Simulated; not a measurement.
# SbAs: a two-dimensional strain map, part 2 of 3

The task, for SbAs: map the energy over biaxial and axial strain.

DFT r2SCAN, scalar-relativistic, plane waves, PAW.

## Step 11: p = 0.050, q = 0.050

Contents of input.yaml:

```yaml
crystal:
  lattice:
    - [2.1133863035, 1.2201641512, 3.7929465]
    - [-2.1133863035, 1.2201641512, 3.7929465]
    - [0.0, -2.4403283025, 3.7929465]
  atoms:
    - { symbol: Sb, position: [0.5, 0.5, 0.5] }
    - { symbol: As, position: [0.0, 0.0, 0.0] }
basis:
  ecutwfc: 500
kpoints:
  mp_grid: { grid: [12, 12, 12] }
hamiltonian:
  xc: r2scan
scf:
  occupations: { method: gaussian, width: 0.15 }
output:
  forces: true
  stress: true
  eigenvalues: true
```

Run with:

```console
$ dft run input.yaml --threads 1 --pin off --max-ram 2560MiB --backend cpu --events-out ev --progress --plain --runs-dir out
```

The log of the run, shortened:

```text
[...]
SCF converged after 7 iterations
Free energy (F): -11363.175406 eV
[...]
E sigma→0 (E₀):  -11363.169779 eV
Entropy (-TS):   -0.011256 eV (-5.628 meV/atom)
Fermi energy:    8.024417 eV
[...]
--- Forces (eV/Å), atoms counted from 1 ---
  atom   1  Sb    -0.00000000    -0.00000000     0.00000000
  atom   2  As     0.00000000     0.00000000     0.00000000
[...]
--- Stress (GPa, compression-positive) ---
       -7.448162      -0.000000      -0.000000
        0.000000      -7.448162       0.000000
        0.000000       0.000000     -11.905636
  P = ⅓ Tr σ = -8.9340 GPa (-89.340 kbar)
--- Band table (eV; the first three rows and the last of 189) ---
  k-point 0: bands = ["-28.2996", "-28.2959", "-28.2959", "-28.2770", "-28.2770", "-22.0010", "-21.9970", "-21.9970", "-21.9944", "-21.9944", "-4.8384", "2.0999", "5.7845", "6.8217", "6.8217", "11.2591", "11.2591", "11.7482", "13.4757"]
[...]
```

It took 32 s on 1 thread of Arm Neoverse V1, shared host; peak memory 0.69 GiB.

## Step 12: p = -0.050, q = -0.025

Edit input.yaml of step 11 so:

```diff
@@ -2,5 +2,5 @@
   lattice:
-    - [2.1133863035, 1.2201641512, 3.7929465]
-    - [-2.1133863035, 1.2201641512, 3.7929465]
-    - [0.0, -2.4403283025, 3.7929465]
+    - [1.9121114175, 1.1039580416, 3.52202175]
+    - [-1.9121114175, 1.1039580416, 3.52202175]
+    - [0.0, -2.2079160832, 3.52202175]
   atoms:
```

Run with:

```console
$ dft run input.yaml --threads 1 --pin off --max-ram 2560MiB --backend cpu --events-out ev --progress --plain --runs-dir out
```

The log of the run, shortened:

```text
[...]
SCF converged after 7 iterations
Free energy (F): -11363.388252 eV
[...]
E sigma→0 (E₀):  -11363.384274 eV
Entropy (-TS):   -0.007955 eV (-3.978 meV/atom)
Fermi energy:    12.397809 eV
[...]
--- Forces (eV/Å), atoms counted from 1 ---
  atom   1  Sb    -0.00000000     0.00000000     0.00000000
  atom   2  As     0.00000000     0.00000000    -0.00000000
[...]
--- Stress (GPa, compression-positive) ---
        9.533423       0.000000      -0.000000
        0.000000       9.533423      -0.000000
       -0.000000      -0.000000       3.979805
  P = ⅓ Tr σ = 7.6822 GPa (76.822 kbar)
--- Band table (eV; the first three rows and the last of 189) ---
  k-point 0: bands = ["-24.2590", "-24.2588", "-24.2588", "-24.2291", "-24.2291", "-17.8718", "-17.8679", "-17.8679", "-17.8615", "-17.8615", "-2.7627", "7.9465", "9.0188", "10.8364", "10.8364", "16.5500", "16.5500", "17.2055", "17.2203"]
[...]
```

It took 21 s on 1 thread of Arm Neoverse V1, shared host; peak memory 0.58 GiB.

## Step 13: p = -0.050, q = 0.025

Edit input.yaml of step 12 so:

```diff
@@ -2,5 +2,5 @@
   lattice:
-    - [1.9121114175, 1.1039580416, 3.52202175]
-    - [-1.9121114175, 1.1039580416, 3.52202175]
-    - [0.0, -2.2079160832, 3.52202175]
+    - [1.9121114175, 1.1039580416, 3.70263825]
+    - [-1.9121114175, 1.1039580416, 3.70263825]
+    - [0.0, -2.2079160832, 3.70263825]
   atoms:
```

Run with:

```console
$ dft run input.yaml --threads 1 --pin off --max-ram 2560MiB --backend cpu --events-out ev --progress --plain --runs-dir out
```

The log of the run, shortened:

```text
[...]
SCF converged after 7 iterations
Free energy (F): -11363.389696 eV
[...]
E sigma→0 (E₀):  -11363.384963 eV
Entropy (-TS):   -0.009466 eV (-4.733 meV/atom)
Fermi energy:    11.470182 eV
[...]
--- Forces (eV/Å), atoms counted from 1 ---
  atom   1  Sb    -0.00000000    -0.00000000     0.00000000
  atom   2  As    -0.00000000     0.00000000    -0.00000000
[...]
--- Stress (GPa, compression-positive) ---
        5.605335      -0.000000      -0.000000
       -0.000000       5.605335      -0.000000
       -0.000000      -0.000000      -3.407110
  P = ⅓ Tr σ = 2.6012 GPa (26.012 kbar)
--- Band table (eV; the first three rows and the last of 189) ---
  k-point 0: bands = ["-25.0683", "-25.0626", "-25.0626", "-25.0255", "-25.0255", "-18.7160", "-18.7097", "-18.7097", "-18.7040", "-18.7040", "-3.1492", "6.4773", "7.8841", "10.3575", "10.3575", "15.4865", "15.4865", "16.3792", "16.4023"]
[...]
```

Run time: 22 s. Hardware: 1 thread of Arm Neoverse V1, shared host; peak memory 0.59 GiB.

## Step 14: Point p = -0.025, q = -0.050

Edit input.yaml of step 13 so:

```diff
@@ -2,5 +2,5 @@
   lattice:
-    - [1.9121114175, 1.1039580416, 3.70263825]
-    - [-1.9121114175, 1.1039580416, 3.70263825]
-    - [0.0, -2.2079160832, 3.70263825]
+    - [1.962430139, 1.133009569, 3.4317135]
+    - [-1.962430139, 1.133009569, 3.4317135]
+    - [0.0, -2.266019138, 3.4317135]
   atoms:
```

Run with:

```console
$ dft run input.yaml --threads 1 --pin off --max-ram 2560MiB --backend cpu --events-out ev --progress --plain --runs-dir out
```

The log of the run, shortened:

```text
Warning: RAYON_NUM_THREADS=1 ignored (pool sized by the plan → 1); use --threads N
[...]
[... 4 set-up lines as earlier in the session ...]
[...]
Crystal: 2 atoms, lattice volume = 45.782 Å³
[...]
--- Stress (GPa, compression-positive) ---
        6.320853       0.000000       0.000000
       -0.000000       6.320853      -0.000000
        0.000000      -0.000000       3.537367
  P = ⅓ Tr σ = 5.3930 GPa (53.930 kbar)
--- Band table (eV; the first three rows and the last of 189) ---
  k-point 0: bands = ["-24.6706", "-24.6706", "-24.6674", "-24.6502", "-24.6502", "-18.2897", "-18.2881", "-18.2881", "-18.2841", "-18.2841", "-2.9875", "7.5059", "9.1439", "10.1264", "10.1264", "16.0230", "16.0230", "16.4030", "17.0274"]
[...]
```

Wall time 21 s (1 thread of Arm Neoverse V1, shared host); peak memory 0.55 GiB.

## Step 15: At p = -0.025, q = 0.000

Edit input.yaml of step 14 so:

```diff
@@ -2,5 +2,5 @@
   lattice:
-    - [1.962430139, 1.133009569, 3.4317135]
-    - [-1.962430139, 1.133009569, 3.4317135]
-    - [0.0, -2.266019138, 3.4317135]
+    - [1.962430139, 1.133009569, 3.61233]
+    - [-1.962430139, 1.133009569, 3.61233]
+    - [0.0, -2.266019138, 3.61233]
   atoms:
```

Run with:

```console
$ dft run input.yaml --threads 1 --pin off --max-ram 2560MiB --backend cpu --events-out ev --progress --plain --runs-dir out
```

The log of the run, shortened:

```text
[...]
SCF converged after 7 iterations
Free energy (F): -11363.477699 eV
[...]
E sigma→0 (E₀):  -11363.473447 eV
Entropy (-TS):   -0.008504 eV (-4.252 meV/atom)
Fermi energy:    11.040905 eV
[...]
--- Forces (eV/Å), atoms counted from 1 ---
  atom   1  Sb     0.00000000     0.00000000     0.00000000
  atom   2  As    -0.00000000     0.00000000     0.00000000
[...]
--- Stress (GPa, compression-positive) ---
        2.648890       0.000000      -0.000000
       -0.000000       2.648890       0.000000
       -0.000000       0.000000      -3.176543
  P = ⅓ Tr σ = 0.7071 GPa (7.071 kbar)
--- Band table (eV; the first three rows and the last of 189) ---
  k-point 0: bands = ["-25.4892", "-25.4868", "-25.4868", "-25.4595", "-25.4595", "-19.1308", "-19.1260", "-19.1260", "-19.1227", "-19.1227", "-3.3851", "6.1148", "7.9686", "9.6297", "9.6297", "14.9234", "14.9234", "15.5786", "16.0297"]
[...]
```

Wall time 22 s (1 thread of Arm Neoverse V1, shared host); peak memory 0.6 GiB.

## Step 16: Point p = -0.025, q = 0.050

Edit input.yaml of step 15 so:

```diff
@@ -2,5 +2,5 @@
   lattice:
-    - [1.962430139, 1.133009569, 3.61233]
-    - [-1.962430139, 1.133009569, 3.61233]
-    - [0.0, -2.266019138, 3.61233]
+    - [1.962430139, 1.133009569, 3.7929465]
+    - [-1.962430139, 1.133009569, 3.7929465]
+    - [0.0, -2.266019138, 3.7929465]
   atoms:
```

Run with:

```console
$ dft run input.yaml --threads 1 --pin off --max-ram 2560MiB --backend cpu --events-out ev --progress --plain --runs-dir out
```

The log of the run, shortened:

```text
[...]
SCF converged after 7 iterations
Free energy (F): -11363.385940 eV
[...]
E sigma→0 (E₀):  -11363.381173 eV
Entropy (-TS):   -0.009533 eV (-4.766 meV/atom)
Fermi energy:    10.199879 eV
[...]
--- Forces (eV/Å), atoms counted from 1 ---
  atom   1  Sb    -0.00000000     0.00000000     0.00000000
  atom   2  As    -0.00000000     0.00000000     0.00000000
[...]
--- Stress (GPa, compression-positive) ---
        0.109515      -0.000000      -0.000000
       -0.000000       0.109515       0.000000
       -0.000000       0.000000      -8.755041
  P = ⅓ Tr σ = -2.8453 GPa (-28.453 kbar)
--- Band table (eV; the first three rows and the last of 189) ---
  k-point 0: bands = ["-26.2418", "-26.2347", "-26.2347", "-26.1999", "-26.1999", "-19.8998", "-19.8929", "-19.8929", "-19.8901", "-19.8901", "-3.7425", "4.8137", "6.9447", "9.1910", "9.1910", "13.9417", "13.9417", "14.8425", "15.2402"]
[...]
```

It took 25 s on 1 thread of Arm Neoverse V1, shared host; peak memory 0.67 GiB.

## Step 17: p = 0.000, q = -0.025

Edit input.yaml of step 16 so:

```diff
@@ -2,5 +2,5 @@
   lattice:
-    - [1.962430139, 1.133009569, 3.7929465]
-    - [-1.962430139, 1.133009569, 3.7929465]
-    - [0.0, -2.266019138, 3.7929465]
+    - [2.0127488605, 1.1620610964, 3.52202175]
+    - [-2.0127488605, 1.1620610964, 3.52202175]
+    - [0.0, -2.3241221929, 3.52202175]
   atoms:
```

Run with:

```console
$ dft run input.yaml --threads 1 --pin off --max-ram 2560MiB --backend cpu --events-out ev --progress --plain --runs-dir out
```

The log of the run, shortened:

```text
[...]
SCF converged after 7 iterations
Free energy (F): -11363.521986 eV
[...]
E sigma→0 (E₀):  -11363.516965 eV
Entropy (-TS):   -0.010043 eV (-5.021 meV/atom)
Fermi energy:    10.667426 eV
[...]
--- Forces (eV/Å), atoms counted from 1 ---
  atom   1  Sb    -0.00000000     0.00000000     0.00000000
  atom   2  As     0.00000000    -0.00000000     0.00000000
[...]
--- Stress (GPa, compression-positive) ---
        0.112345      -0.000000      -0.000000
       -0.000000       0.112345       0.000000
       -0.000000       0.000000      -2.944412
  P = ⅓ Tr σ = -0.9066 GPa (-9.066 kbar)
--- Band table (eV; the first three rows and the last of 189) ---
  k-point 0: bands = ["-25.8612", "-25.8612", "-25.8604", "-25.8429", "-25.8429", "-19.5177", "-19.5147", "-19.5147", "-19.5133", "-19.5133", "-3.5931", "5.6980", "8.0763", "8.9889", "8.9889", "14.4516", "14.4516", "14.8338", "15.8798"]
[...]
```

Run time: 26 s. Hardware: 1 thread of Arm Neoverse V1, shared host; peak memory 0.6 GiB.

## Step 18: Point p = 0.000, q = 0.025

Edit input.yaml of step 17 so:

```diff
@@ -2,5 +2,5 @@
   lattice:
-    - [2.0127488605, 1.1620610964, 3.52202175]
-    - [-2.0127488605, 1.1620610964, 3.52202175]
-    - [0.0, -2.3241221929, 3.52202175]
+    - [2.0127488605, 1.1620610964, 3.70263825]
+    - [-2.0127488605, 1.1620610964, 3.70263825]
+    - [0.0, -2.3241221929, 3.70263825]
   atoms:
```

Run with:

```console
$ dft run input.yaml --threads 1 --pin off --max-ram 2560MiB --backend cpu --events-out ev --progress --plain --runs-dir out
```

The log of the run, shortened:

```text
[...]
SCF converged after 7 iterations
Free energy (F): -11363.433777 eV
[...]
E sigma→0 (E₀):  -11363.429236 eV
Entropy (-TS):   -0.009083 eV (-4.541 meV/atom)
Fermi energy:    9.813413 eV
[...]
--- Forces (eV/Å), atoms counted from 1 ---
  atom   1  Sb    -0.00000000    -0.00000000     0.00000000
  atom   2  As     0.00000000     0.00000000     0.00000000
[...]
--- Stress (GPa, compression-positive) ---
       -2.198493      -0.000000      -0.000000
       -0.000000      -2.198493       0.000000
       -0.000000       0.000000      -8.083652
  P = ⅓ Tr σ = -4.1602 GPa (-41.602 kbar)
--- Band table (eV; the first three rows and the last of 189) ---
  k-point 0: bands = ["-26.6206", "-26.6167", "-26.6167", "-26.5912", "-26.5912", "-20.2850", "-20.2793", "-20.2793", "-20.2782", "-20.2782", "-3.9606", "4.4606", "7.0168", "8.5355", "8.5355", "13.4390", "13.4390", "14.0828", "14.9561"]
[...]
```

Wall time 28 s (1 thread of Arm Neoverse V1, shared host); peak memory 0.61 GiB.

## Step 19: Point p = 0.025, q = -0.050

Edit input.yaml of step 18 so:

```diff
@@ -2,5 +2,5 @@
   lattice:
-    - [2.0127488605, 1.1620610964, 3.70263825]
-    - [-2.0127488605, 1.1620610964, 3.70263825]
-    - [0.0, -2.3241221929, 3.70263825]
+    - [2.063067582, 1.1911126238, 3.4317135]
+    - [-2.063067582, 1.1911126238, 3.4317135]
+    - [0.0, -2.3822252477, 3.4317135]
   atoms:
```

Run with:

```console
$ dft run input.yaml --threads 1 --pin off --max-ram 2560MiB --backend cpu --events-out ev --progress --plain --runs-dir out
```

The log of the run, shortened:

```text
Warning: RAYON_NUM_THREADS=1 ignored (pool sized by the plan → 1); use --threads N
[...]
[... 4 set-up lines as earlier in the session ...]
[...]
Crystal: 2 atoms, lattice volume = 50.597 Å³
[...]
--- Stress (GPa, compression-positive) ---
       -2.088784      -0.000000       0.000000
        0.000000      -2.088784       0.000000
        0.000000       0.000000      -2.756825
  P = ⅓ Tr σ = -2.3115 GPa (-23.115 kbar)
--- Band table (eV; the first three rows and the last of 189) ---
  k-point 0: bands = ["-26.1999", "-26.1999", "-26.1952", "-26.1909", "-26.1909", "-19.8749", "-19.8742", "-19.8742", "-19.8734", "-19.8734", "-3.7767", "5.2400", "8.1946", "8.4252", "8.4252", "14.0611", "14.0611", "14.1634", "15.9109"]
[...]
```

It took 27 s on 1 thread of Arm Neoverse V1, shared host; peak memory 0.6 GiB.

## Step 20: At p = 0.025, q = 0.000

Edit input.yaml of step 19 so:

```diff
@@ -2,5 +2,5 @@
   lattice:
-    - [2.063067582, 1.1911126238, 3.4317135]
-    - [-2.063067582, 1.1911126238, 3.4317135]
-    - [0.0, -2.3822252477, 3.4317135]
+    - [2.063067582, 1.1911126238, 3.61233]
+    - [-2.063067582, 1.1911126238, 3.61233]
+    - [0.0, -2.3822252477, 3.61233]
   atoms:
```

Run with:

```console
$ dft run input.yaml --threads 1 --pin off --max-ram 2560MiB --backend cpu --events-out ev --progress --plain --runs-dir out
```

The log of the run, shortened:

```text
[...]
SCF converged after 7 iterations
Free energy (F): -11363.444254 eV
[...]
E sigma→0 (E₀):  -11363.438980 eV
Entropy (-TS):   -0.010548 eV (-5.274 meV/atom)
Fermi energy:    9.472173 eV
[...]
--- Forces (eV/Å), atoms counted from 1 ---
  atom   1  Sb     0.00000000     0.00000000    -0.00000000
  atom   2  As     0.00000000     0.00000000     0.00000000
[...]
--- Stress (GPa, compression-positive) ---
       -4.174982       0.000000       0.000000
       -0.000000      -4.174982       0.000000
        0.000000       0.000000      -7.383483
  P = ⅓ Tr σ = -5.2445 GPa (-52.445 kbar)
--- Band table (eV; the first three rows and the last of 189) ---
  k-point 0: bands = ["-26.9558", "-26.9550", "-26.9550", "-26.9384", "-26.9384", "-20.6433", "-20.6400", "-20.6400", "-20.6388", "-20.6388", "-4.1533", "4.0706", "7.1095", "7.9569", "7.9569", "13.0154", "13.0154", "13.3941", "14.8394"]
[...]
```

Run time: 27 s. Hardware: 1 thread of Arm Neoverse V1, shared host; peak memory 0.61 GiB.

(Part 2 of 3 ends here.)
